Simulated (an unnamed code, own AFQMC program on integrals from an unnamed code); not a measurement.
# WB (quartet): quantum Monte Carlo beside coupled cluster at distance W1–B2 = 5.383 Å, def2-SVP, part 2 of 3

unnamed code, Gaussian basis, and an in-house AFQMC program on its integrals; all values are calculated; def2-SVP, frozen cores. The steps go on from the part before.

### 9 CCSDT(Q) on UHF

in.yaml

```yaml
crystal:
  periodic: [false, false, false]
  atoms:
    - {symbol: W, position_ang: [0.000000, 0.000000, 0.000000]}
    - {symbol: B, position_ang: [0.000000, 0.000000, 5.383000]}
basis:
  gaussian: {orbitals: def2-SVP}
magnetization: {spin_polarized: true, initial_magnetization: 3}
correlation: {method: ccsdt_q, electrons: outside_noble_gas}
```

The run is started by

```
dft run in.yaml --threads 1 --pin off --events-out ev --progress --plain --max-ram 1382MiB
```

The program printed:

```text
Functional definition: HF
  name "HF"
  cite "Fock, Z. Phys. 61, 126 (1930) doi:10.1007/BF01340294"
  parent pbe
  exchange = exact_x
  correlation = 0
782 factors; integrals over basis functions are off by at most 1.3e-7 eV
mean field evaluation 1: about -2461.3275 eV, gradient 1.4e1 eV
mean field evaluation 2: about -2461.3280 eV, gradient 1.4e1 eV
mean field evaluation 4: about -2463.4325 eV, gradient 7.1e0 eV
mean field evaluation 8: about -2466.0603 eV, gradient 1.5e1 eV
mean field evaluation 16: about -2471.1515 eV, gradient 1.6e-3 eV
mean field evaluation 32: about -2471.2248 eV, gradient 1.3e-3 eV
mean field evaluation 64: about -2471.2259 eV, gradient 1.9e-3 eV
mean field evaluation 96: about -2471.1353 eV, gradient 4.2e-1 eV
mean field evaluation 128: about -2469.9157 eV, gradient 5.3e0 eV
mean field evaluation 160: about -2471.2247 eV, gradient 4.0e-3 eV
mean field evaluation 192: about -2469.5670 eV, gradient 2.1e-1 eV
mean field evaluation 224: about -2469.8000 eV, gradient 1.3e0 eV
mean field evaluation 256: about -2468.6224 eV, gradient 3.6e0 eV
mean field evaluation 288: about -2470.1806 eV, gradient 2.0e0 eV
mean field evaluation 320: about -2470.3059 eV, gradient 3.3e-2 eV
mean field evaluation 352: about -2471.1515 eV, gradient 1.0e-4 eV
mean field evaluation 384: about -2471.2248 eV, gradient 9.0e-4 eV
mean field evaluation 416: about -2471.2259 eV, gradient 1.2e-3 eV
mean field evaluation 448: about -2470.2395 eV, gradient 9.4e0 eV
mean field evaluation 480: about -2471.1515 eV, gradient 6.5e-4 eV
mean field evaluation 512: about -2471.1513 eV, gradient 1.4e-2 eV
mean field evaluation 544: about -2471.1525 eV, gradient 2.6e-1 eV
mean field evaluation 576: about -2471.2248 eV, gradient 4.4e-2 eV
mean field evaluation 608: about -2471.2258 eV, gradient 3.1e-3 eV
mean field evaluation 640: about -2471.2220 eV, gradient 1.2e-1 eV
mean field evaluation 672: about -2471.2259 eV, gradient 8.7e-4 eV
mean field evaluation 704: about -2471.2257 eV, gradient 2.2e-3 eV
mean field evaluation 736: about -2470.5418 eV, gradient 4.3e0 eV
mean field evaluation 768: about -2471.2222 eV, gradient 1.0e-1 eV
mean field evaluation 800: about -2471.2259 eV, gradient 1.7e-3 eV
mean field evaluation 832: about -2469.6967 eV, gradient 1.2e0 eV
mean field evaluation 864: about -2471.1515 eV, gradient 2.5e-4 eV
mean field evaluation 896: about -2471.2213 eV, gradient 6.6e-2 eV
mean field evaluation 928: about -2471.1378 eV, gradient 3.7e-1 eV
mean field evaluation 960: about -2471.0763 eV, gradient 1.1e0 eV
mean field evaluation 992: about -2470.1943 eV, gradient 6.2e0 eV
mean field evaluation 1024: about -2471.1515 eV, gradient 1.3e-2 eV
mean field evaluation 1056: about -2469.6646 eV, gradient 2.1e-1 eV
mean field evaluation 1088: about -2469.8178 eV, gradient 6.1e-3 eV
mean field evaluation 1120: about -2469.8183 eV, gradient 7.7e-4 eV
mean field evaluation 1152: about -2469.6075 eV, gradient 1.3e-1 eV
mean field evaluation 1184: about -2469.6002 eV, gradient 9.6e-2 eV
mean field evaluation 1216: about -2469.6689 eV, gradient 7.0e-4 eV
mean field evaluation 1248: about -2469.7720 eV, gradient 8.2e-2 eV
mean field evaluation 1280: about -2470.0924 eV, gradient 1.1e-2 eV
mean field evaluation 1312: about -2469.0032 eV, gradient 5.2e-1 eV
mean field evaluation 1344: about -2469.0589 eV, gradient 9.8e-2 eV
mean field evaluation 1376: about -2468.9704 eV, gradient 5.2e-2 eV
mean field evaluation 1408: about -2468.9647 eV, gradient 1.9e-1 eV
mean field evaluation 1440: about -2469.1801 eV, gradient 2.6e-2 eV
mean field evaluation 1472: about -2469.1795 eV, gradient 6.8e-4 eV
mean field evaluation 1504: about -2469.1009 eV, gradient 3.3e0 eV
mean field evaluation 1536: about -2469.0623 eV, gradient 1.1e-4 eV
mean field evaluation 1568: about -2468.9687 eV, gradient 8.0e-2 eV
mean field evaluation 1600: about -2468.4138 eV, gradient 2.1e-1 eV
mean field evaluation 1632: about -2468.2287 eV, gradient 1.6e-2 eV
mean field evaluation 1664: about -2468.0770 eV, gradient 3.9e-1 eV
mean field evaluation 1696: about -2467.9409 eV, gradient 4.3e-1 eV
mean field evaluation 1728: about -2468.3916 eV, gradient 1.7e0 eV
mean field evaluation 1760: about -2468.3803 eV, gradient 1.0e0 eV
mean field evaluation 1792: about -2469.0337 eV, gradient 1.2e0 eV
mean field evaluation 1824: about -2468.3691 eV, gradient 8.5e-1 eV
mean field evaluation 1856: about -2467.9638 eV, gradient 4.1e-1 eV
mean field evaluation 1888: about -2471.1597 eV, gradient 1.9e-1 eV
mean field evaluation 1920: about -2471.2056 eV, gradient 2.1e-1 eV
mean field evaluation 1952: about -2469.6939 eV, gradient 4.2e-1 eV
mean field evaluation 1984: about -2469.7708 eV, gradient 7.8e-2 eV
mean field evaluation 2016: about -2469.5625 eV, gradient 1.3e0 eV
mean field evaluation 2048: about -2469.6019 eV, gradient 1.7e-1 eV
mean field evaluation 2080: about -2469.7756 eV, gradient 6.2e-2 eV
mean field evaluation 2112: about -2469.6425 eV, gradient 1.1e0 eV
mean field evaluation 2144: about -2469.6752 eV, gradient 1.8e-1 eV
mean field evaluation 2176: about -2469.7698 eV, gradient 6.1e-1 eV
mean field evaluation 2208: about -2469.7743 eV, gradient 1.4e-1 eV
mean field evaluation 2240: about -2471.2191 eV, gradient 5.0e-2 eV
mean field evaluation 2272: about -2471.1422 eV, gradient 5.3e-2 eV
mean field evaluation 2304: about -2469.1771 eV, gradient 3.9e-2 eV
mean field -2471.22587492 eV, -90.8158758462 hartree, gradient 2.2e-10 eV, S^2 5.006228; 65 other end points of the search recorded, 0 dependent functions left out
determinant -2471.22587492 eV, -90.8158758462 hartree, with singles and doubles -2474.88168201 eV, -90.9502242790 hartree
determinant -2471.22476552 eV, -90.8158350766 hartree, with singles and doubles -2474.88155351 eV, -90.9502195564 hartree
determinant -2471.22470436 eV, -90.8158328291 hartree, with singles and doubles -2474.88160357 eV, -90.9502213961 hartree
determinant -2471.22391765 eV, -90.8158039181 hartree, with singles and doubles -2474.88325186 eV, -90.9502819699 hartree
determinant -2471.22180006 eV, -90.8157260980 hartree, with singles and doubles -2474.88203405 eV, -90.9502372161 hartree
determinant -2471.15188001 eV, -90.8131565836 hartree, with singles and doubles -2474.84513700 eV, -90.9488812744 hartree
determinant -2471.15152509 eV, -90.8131435405 hartree, with singles and doubles -2474.84488832 eV, -90.9488721356 hartree
determinant -2471.15130939 eV, -90.8131356136 hartree, with singles and doubles -2474.84455814 eV, -90.9488600019 hartree
determinant -2471.14845004 eV, -90.8130305344 hartree, with singles and doubles -2474.84475713 eV, -90.9488673146 hartree
determinant -2471.14773648 eV, -90.8130043115 hartree, with singles and doubles -2474.84426621 eV, -90.9488492737 hartree
determinant -2470.30596241 eV, -90.7820696851 hartree, with singles and doubles -2472.28035814 eV, -90.8546273900 hartree
determinant -2470.09237431 eV, -90.7742204670 hartree, with singles and doubles -2473.33007002 eV, -90.8932035899 hartree
determinant -2469.81938971 eV, -90.7641884681 hartree, with singles and doubles -2473.97306947 eV, -90.9168333839 hartree
determinant -2469.81830871 eV, -90.7641487422 hartree, with singles and doubles -2473.98057178 eV, -90.9171090887 hartree
determinant -2469.81781507 eV, -90.7641306013 hartree, with singles and doubles -2473.98049007 eV, -90.9171060860 hartree
determinant -2469.81623523 eV, -90.7640725432 hartree, with singles and doubles -2474.00058157 eV, -90.9178444350 hartree
determinant -2469.77268705 eV, -90.7624721770 hartree, with singles and doubles -2473.90371431 eV, -90.9142846286 hartree
determinant -2469.77253809 eV, -90.7624667029 hartree, with singles and doubles -2473.90382256 eV, -90.9142886069 hartree
determinant -2469.77164140 eV, -90.7624337502 hartree, with singles and doubles -2473.90400465 eV, -90.9142952986 hartree
determinant -2469.68678428 eV, -90.7593153086 hartree, with singles and doubles -2473.30313721 eV, -90.8922138274 hartree
determinant -2469.66912045 eV, -90.7586661746 hartree, with singles and doubles -2473.85466054 eV, -90.9124819360 hartree
determinant -2469.66885484 eV, -90.7586564137 hartree, with singles and doubles -2473.84478547 eV, -90.9121190339 hartree
determinant -2469.66816569 eV, -90.7586310878 hartree, with singles and doubles -2473.84431219 eV, -90.9121016412 hartree
determinant -2469.57094007 eV, -90.7550581121 hartree, with singles and doubles -2473.84908433 eV, -90.9122770140 hartree
determinant -2469.18013542 eV, -90.7406963063 hartree, with singles and doubles -2472.84124746 eV, -90.8752396920 hartree
determinant -2469.17946803 eV, -90.7406717800 hartree, with singles and doubles -2472.84068109 eV, -90.8752188786 hartree
determinant -2469.06307516 eV, -90.7363944209 hartree, with singles and doubles -2473.08922320 eV, -90.8843526325 hartree
determinant -2469.06229791 eV, -90.7363658576 hartree, with singles and doubles -2473.08906518 eV, -90.8843468253 hartree
determinant -2469.06205843 eV, -90.7363570571 hartree, with singles and doubles -2473.08854981 eV, -90.8843278859 hartree
determinant -2468.97098597 eV, -90.7330102056 hartree, with singles and doubles -2473.07602221 eV, -90.8838675051 hartree
determinant -2468.96950930 eV, -90.7329559392 hartree, with singles and doubles -2473.07421624 eV, -90.8838011371 hartree
determinant -2468.75955289 eV, -90.7252401833 hartree, with singles and doubles -2472.58525125 eV, -90.8658320051 hartree
determinant -2468.53745957 eV, -90.7170784043 hartree, with singles and doubles -2472.42805008 eV, -90.8600549685 hartree
determinant -2468.39512926 eV, -90.7118478620 hartree, with singles and doubles -2471.59917062 eV, -90.8295942101 hartree
determinant -2468.22872832 eV, -90.7057327403 hartree, with singles and doubles -2471.53417903 eV, -90.8272058133 hartree
determinant -2467.96320546 eV, -90.6959749551 hartree, with singles and doubles -2471.36069667 eV, -90.8208304541 hartree
determinant -2467.94019501 eV, -90.6951293366 hartree, with singles and doubles -2471.38198128 eV, -90.8216126492 hartree
determinant -2471.22587492 eV, -90.8158758462 hartree, with singles and doubles -2474.90235442 eV, -90.9509839758 hartree
determinant -2471.22476552 eV, -90.8158350766 hartree, with singles and doubles -2474.90185146 eV, -90.9509654924 hartree
determinant -2471.22470436 eV, -90.8158328291 hartree, with singles and doubles -2474.90185352 eV, -90.9509655683 hartree
determinant -2471.22391765 eV, -90.8158039181 hartree, with singles and doubles -2474.90429731 eV, -90.9510553757 hartree
determinant -2471.22180006 eV, -90.8157260980 hartree, with singles and doubles -2474.90188473 eV, -90.9509667151 hartree
determinant -2471.15188001 eV, -90.8131565836 hartree, with singles and doubles -2474.84691330 eV, -90.9489465524 hartree
determinant -2471.15152509 eV, -90.8131435405 hartree, with singles and doubles -2474.84670260 eV, -90.9489388092 hartree
determinant -2471.15130939 eV, -90.8131356136 hartree, with singles and doubles -2474.84633636 eV, -90.9489253502 hartree
determinant -2471.14845004 eV, -90.8130305344 hartree, with singles and doubles -2474.84673501 eV, -90.9489400002 hartree
determinant -2471.14773648 eV, -90.8130043115 hartree, with singles and doubles -2474.84626368 eV, -90.9489226790 hartree
5 core orbitals not correlated: weight in the atoms' cores, before any rotation towards them, 1.000 or more for the frozen orbitals, at most 0.000 for the correlated occupied ones
reference -2471.22391765 eV, -90.8158039181 hartree; 6, 3 occupied and 35, 38 virtual orbitals, 782 factors
second order -2.74357137 eV of doubles, -0.00000000 eV of singles
cycle   1  -3.28768725 eV  change   -5.4e-1 eV  update   8.3e-2
cycle   2  -3.69318886 eV  change   -4.1e-1 eV  update   4.4e-2
cycle   3  -3.72577244 eV  change   -3.3e-2 eV  update   1.8e-2
cycle   4  -3.75006645 eV  change   -2.4e-2 eV  update   1.4e-2
cycle   5  -3.77220975 eV  change   -2.2e-2 eV  update   1.1e-2
cycle   6  -3.78430505 eV  change   -1.2e-2 eV  update   8.1e-3
cycle   7  -3.78795340 eV  change   -3.6e-3 eV  update   7.3e-3
cycle   8  -3.78836301 eV  change   -4.1e-4 eV  update   7.2e-3
cycle   9  -3.78809595 eV  change    2.7e-4 eV  update   7.2e-3
cycle  10  -3.78357908 eV  change    4.5e-3 eV  update   7.2e-3
cycle  11  -3.77498159 eV  change    8.6e-3 eV  update   6.8e-3
cycle  12  -3.76581335 eV  change    9.2e-3 eV  update   6.9e-3
cycle  13  -3.76540848 eV  change    4.0e-4 eV  update   9.2e-3
cycle  14  -3.76398528 eV  change    1.4e-3 eV  update   1.0e-2
cycle  15  -3.76441561 eV  change   -4.3e-4 eV  update   3.6e-2
cycle  16  -3.76230052 eV  change    2.1e-3 eV  update   2.7e-2
cycle  17  -3.76089272 eV  change    1.4e-3 eV  update   5.8e-2
cycle  18  -3.75987505 eV  change    1.0e-3 eV  update   3.2e-2
cycle  19  -3.75948520 eV  change    3.9e-4 eV  update   2.3e-2
cycle  20  -3.75946637 eV  change    1.9e-5 eV  update   1.7e-2
cycle  21  -3.75931707 eV  change    1.5e-4 eV  update   5.6e-2
cycle  22  -3.75941610 eV  change   -9.9e-5 eV  update   3.4e-2
cycle  23  -3.75929565 eV  change    1.2e-4 eV  update   5.8e-3
cycle  24  -3.75922378 eV  change    7.2e-5 eV  update   2.7e-3
cycle  25  -3.75910829 eV  change    1.2e-4 eV  update   2.2e-3
cycle  26  -3.75903156 eV  change    7.7e-5 eV  update   2.0e-3
cycle  27  -3.75896732 eV  change    6.4e-5 eV  update   1.7e-3
cycle  28  -3.75893963 eV  change    2.8e-5 eV  update   1.6e-3
cycle  29  -3.75892336 eV  change    1.6e-5 eV  update   3.0e-3
cycle  30  -3.75892271 eV  change    6.5e-7 eV  update   1.2e-3
cycle  31  -3.75891622 eV  change    6.5e-6 eV  update   1.3e-3
cycle  32  -3.75890252 eV  change    1.4e-5 eV  update   1.4e-3
cycle  33  -3.75888640 eV  change    1.6e-5 eV  update   8.7e-4
cycle  34  -3.75887446 eV  change    1.2e-5 eV  update   3.9e-4
cycle  35  -3.75886426 eV  change    1.0e-5 eV  update   5.6e-4
cycle  36  -3.75886082 eV  change    3.4e-6 eV  update   4.7e-4
cycle  37  -3.75885458 eV  change    6.2e-6 eV  update   1.1e-3
cycle  38  -3.75884800 eV  change    6.6e-6 eV  update   9.1e-4
cycle  39  -3.75883993 eV  change    8.1e-6 eV  update   1.4e-3
cycle  40  -3.75883129 eV  change    8.6e-6 eV  update   1.3e-3
cycle  41  -3.75882735 eV  change    3.9e-6 eV  update   4.8e-4
cycle  42  -3.75882554 eV  change    1.8e-6 eV  update   5.3e-4
cycle  43  -3.75882647 eV  change   -9.3e-7 eV  update   3.7e-4
cycle  44  -3.75882897 eV  change   -2.5e-6 eV  update   1.2e-4
cycle  45  -3.75883384 eV  change   -4.9e-6 eV  update   9.8e-5
cycle  46  -3.75883820 eV  change   -4.4e-6 eV  update   1.6e-4
cycle  47  -3.75884040 eV  change   -2.2e-6 eV  update   1.4e-4
cycle  48  -3.75884049 eV  change   -8.8e-8 eV  update   2.5e-4
cycle  49  -3.75884036 eV  change    1.3e-7 eV  update   2.3e-4
cycle  50  -3.75883973 eV  change    6.4e-7 eV  update   1.5e-4
cycle  51  -3.75883932 eV  change    4.0e-7 eV  update   1.3e-4
cycle  52  -3.75883941 eV  change   -9.0e-8 eV  update   1.1e-4
cycle  53  -3.75883968 eV  change   -2.7e-7 eV  update   7.3e-5
cycle  54  -3.75883987 eV  change   -1.9e-7 eV  update   3.0e-5
cycle  55  -3.75883944 eV  change    4.3e-7 eV  update   2.3e-5
cycle  56  -3.75883836 eV  change    1.1e-6 eV  update   3.4e-5
cycle  57  -3.75883733 eV  change    1.0e-6 eV  update   6.5e-5
cycle  58  -3.75883695 eV  change    3.8e-7 eV  update   7.5e-5
cycle  59  -3.75883662 eV  change    3.2e-7 eV  update   1.1e-4
cycle  60  -3.75883648 eV  change    1.4e-7 eV  update   1.0e-4
cycle  61  -3.75883606 eV  change    4.2e-7 eV  update   7.5e-5
cycle  62  -3.75883519 eV  change    8.7e-7 eV  update   1.1e-4
cycle  63  -3.75883360 eV  change    1.6e-6 eV  update   1.6e-4
cycle  64  -3.75883168 eV  change    1.9e-6 eV  update   1.6e-4
cycle  65  -3.75882800 eV  change    3.7e-6 eV  update   1.1e-4
cycle  66  -3.75882712 eV  change    8.9e-7 eV  update   1.3e-4
cycle   1  -3.75882921 eV  update   8.7e-5
cycle   2  -3.75882967 eV  change   -4.6e-7 eV  update   1.2e-4
cycle   3  -3.75882905 eV  change    6.2e-7 eV  update   8.4e-6
cycle   4  -3.75882785 eV  change    1.2e-6 eV  update   3.1e-5
cycle   5  -3.75882465 eV  change    3.2e-6 eV  update   5.5e-5
cycle   6  -3.75882360 eV  change    1.1e-6 eV  update   8.5e-5
cycle   7  -3.75882052 eV  change    3.1e-6 eV  update   6.3e-5
cycle   8  -3.75881859 eV  change    1.9e-6 eV  update   8.9e-5
cycle   9  -3.75881819 eV  change    4.1e-7 eV  update   9.8e-5
cycle  10  -3.75881871 eV  change   -5.3e-7 eV  update   1.9e-4
cycle  11  -3.75882074 eV  change   -2.0e-6 eV  update   2.6e-4
cycle  12  -3.75882121 eV  change   -4.7e-7 eV  update   8.1e-5
cycle  13  -3.75882097 eV  change    2.4e-7 eV  update   1.5e-4
cycle  14  -3.75881873 eV  change    2.2e-6 eV  update   2.0e-4
cycle  15  -3.75881642 eV  change    2.3e-6 eV  update   1.8e-4
cycle  16  -3.75881336 eV  change    3.1e-6 eV  update   1.6e-4
cycle  17  -3.75880896 eV  change    4.4e-6 eV  update   2.0e-4
cycle  18  -3.75880727 eV  change    1.7e-6 eV  update   5.5e-5
cycle  19  -3.75880648 eV  change    7.9e-7 eV  update   4.2e-5
cycle  20  -3.75880640 eV  change    7.9e-8 eV  update   8.9e-5
cycle  21  -3.75880631 eV  change    9.3e-8 eV  update   7.8e-5
cycle  22  -3.75880611 eV  change    2.0e-7 eV  update   3.2e-5
cycle  23  -3.75880575 eV  change    3.6e-7 eV  update   4.6e-5
cycle  24  -3.75880541 eV  change    3.4e-7 eV  update   2.8e-5
cycle  25  -3.75880488 eV  change    5.3e-7 eV  update   3.3e-5
cycle  26  -3.75880453 eV  change    3.5e-7 eV  update   4.0e-5
cycle  27  -3.75880412 eV  change    4.1e-7 eV  update   2.8e-5
cycle  28  -3.75880389 eV  change    2.2e-7 eV  update   1.8e-5
cycle  29  -3.75880381 eV  change    8.0e-8 eV  update   9.7e-6
cycle  30  -3.75880379 eV  change    2.6e-8 eV  update   9.6e-6
cycle  31  -3.75880379 eV  change   -2.0e-9 eV  update   5.5e-6
cycle  32  -3.75880385 eV  change   -6.4e-8 eV  update   9.4e-6
cycle  33  -3.75880396 eV  change   -1.0e-7 eV  update   1.5e-5
cycle  34  -3.75880406 eV  change   -1.0e-7 eV  update   7.9e-6
cycle  35  -3.75880429 eV  change   -2.3e-7 eV  update   2.0e-5
cycle  36  -3.75880449 eV  change   -2.0e-7 eV  update   3.6e-5
cycle  37  -3.75880472 eV  change   -2.3e-7 eV  update   3.0e-5
cycle  38  -3.75880508 eV  change   -3.6e-7 eV  update   1.8e-5
cycle  39  -3.75880582 eV  change   -7.4e-7 eV  update   1.9e-5
cycle  40  -3.75880658 eV  change   -7.6e-7 eV  update   3.3e-5
cycle  41  -3.75880716 eV  change   -5.7e-7 eV  update   3.5e-5
cycle  42  -3.75880767 eV  change   -5.1e-7 eV  update   4.1e-5
cycle  43  -3.75880791 eV  change   -2.4e-7 eV  update   3.1e-5
cycle  44  -3.75880804 eV  change   -1.3e-7 eV  update   1.7e-5
cycle  45  -3.75880818 eV  change   -1.4e-7 eV  update   2.6e-5
cycle  46  -3.75880839 eV  change   -2.1e-7 eV  update   4.3e-5
cycle  47  -3.75880866 eV  change   -2.8e-7 eV  update   5.1e-5
cycle  48  -3.75880920 eV  change   -5.4e-7 eV  update   2.5e-5
cycle  49  -3.75880973 eV  change   -5.3e-7 eV  update   2.1e-5
cycle  50  -3.75881005 eV  change   -3.2e-7 eV  update   2.8e-5
cycle  51  -3.75881021 eV  change   -1.6e-7 eV  update   2.3e-5
cycle  52  -3.75881032 eV  change   -1.2e-7 eV  update   2.6e-5
cycle  53  -3.75881038 eV  change   -5.2e-8 eV  update   2.0e-5
cycle  54  -3.75881041 eV  change   -3.2e-8 eV  update   8.5e-6
cycle  55  -3.75881049 eV  change   -8.6e-8 eV  update   9.0e-6
cycle  56  -3.75881064 eV  change   -1.5e-7 eV  update   1.7e-5
cycle  57  -3.75881077 eV  change   -1.3e-7 eV  update   1.7e-5
cycle  58  -3.75881091 eV  change   -1.4e-7 eV  update   1.0e-5
cycle  59  -3.75881097 eV  change   -5.8e-8 eV  update   5.5e-6
cycle  60  -3.75881099 eV  change   -2.1e-8 eV  update   6.5e-6
cycle  61  -3.75881098 eV  change    1.3e-8 eV  update   4.8e-6
cycle  62  -3.75881099 eV  change   -1.1e-8 eV  update   3.4e-6
cycle  63  -3.75881098 eV  change    9.7e-9 eV  update   4.3e-6
cycle  64  -3.75881094 eV  change    3.9e-8 eV  update   5.4e-6
cycle  65  -3.75881088 eV  change    5.6e-8 eV  update   8.2e-6
cycle  66  -3.75881083 eV  change    5.0e-8 eV  update   9.7e-6
cycle  67  -3.75881061 eV  change    2.3e-7 eV  update   9.9e-6
cycle  68  -3.75881033 eV  change    2.7e-7 eV  update   1.6e-5
cycle  69  -3.75881023 eV  change    1.1e-7 eV  update   5.0e-6
cycle  70  -3.75881011 eV  change    1.2e-7 eV  update   7.5e-6
cycle  71  -3.75881004 eV  change    7.1e-8 eV  update   1.5e-5
cycle  72  -3.75880990 eV  change    1.4e-7 eV  update   2.7e-5
cycle  73  -3.75880966 eV  change    2.4e-7 eV  update   9.9e-6
cycle  74  -3.75880934 eV  change    3.2e-7 eV  update   1.3e-5
cycle  75  -3.75880903 eV  change    3.1e-7 eV  update   3.0e-5
cycle  76  -3.75880893 eV  change    1.0e-7 eV  update   2.3e-5
cycle  77  -3.75880883 eV  change    1.1e-7 eV  update   1.2e-5
cycle  78  -3.75880875 eV  change    7.7e-8 eV  update   2.0e-5
cycle  79  -3.75880870 eV  change    5.1e-8 eV  update   6.8e-6
cycle  80  -3.75880860 eV  change    1.0e-7 eV  update   4.4e-6
cycle  81  -3.75880852 eV  change    7.3e-8 eV  update   1.1e-5
cycle  82  -3.75880846 eV  change    6.7e-8 eV  update   1.6e-5
cycle  83  -3.75880840 eV  change    5.9e-8 eV  update   9.1e-6
cycle  84  -3.75880838 eV  change    1.8e-8 eV  update   4.8e-6
cycle  85  -3.75880838 eV  change    3.3e-9 eV  update   6.0e-6
cycle  86  -3.75880836 eV  change    1.5e-8 eV  update   7.2e-6
cycle  87  -3.75880834 eV  change    1.9e-8 eV  update   6.8e-6
cycle  88  -3.75880833 eV  change    1.6e-8 eV  update   5.7e-6
cycle  89  -3.75880830 eV  change    2.5e-8 eV  update   1.4e-6
cycle  90  -3.75880827 eV  change    2.5e-8 eV  update   1.8e-6
cycle  91  -3.75880826 eV  change    1.5e-8 eV  update   1.6e-6
cycle  92  -3.75880825 eV  change    5.5e-9 eV  update   2.3e-6
cycle  93  -3.75880826 eV  change   -1.4e-9 eV  update   6.7e-7
perturbative correction -0.00559571 eV, -0.0002056384 hartree
Total energy: -2474.98832162 eV, -90.9541432121 hartree
```

Run time: 3.3 min. Hardware: 1 thread of Intel Xeon Platinum 8488C (Sapphire Rapids), shared host; peak memory 0.39 GiB.

From the report: ⟨S²⟩ of the determinant 5.005 (pure quartet: 3.75); correlation -3.7644 eV; T1 0.062; largest double amplitude 0.18. The determinant is far from a pure spin state, so its energy mixes those of several spin states (harmless only where they are near-degenerate, as at dissociation).

(Part 2 of 3 ends here.)
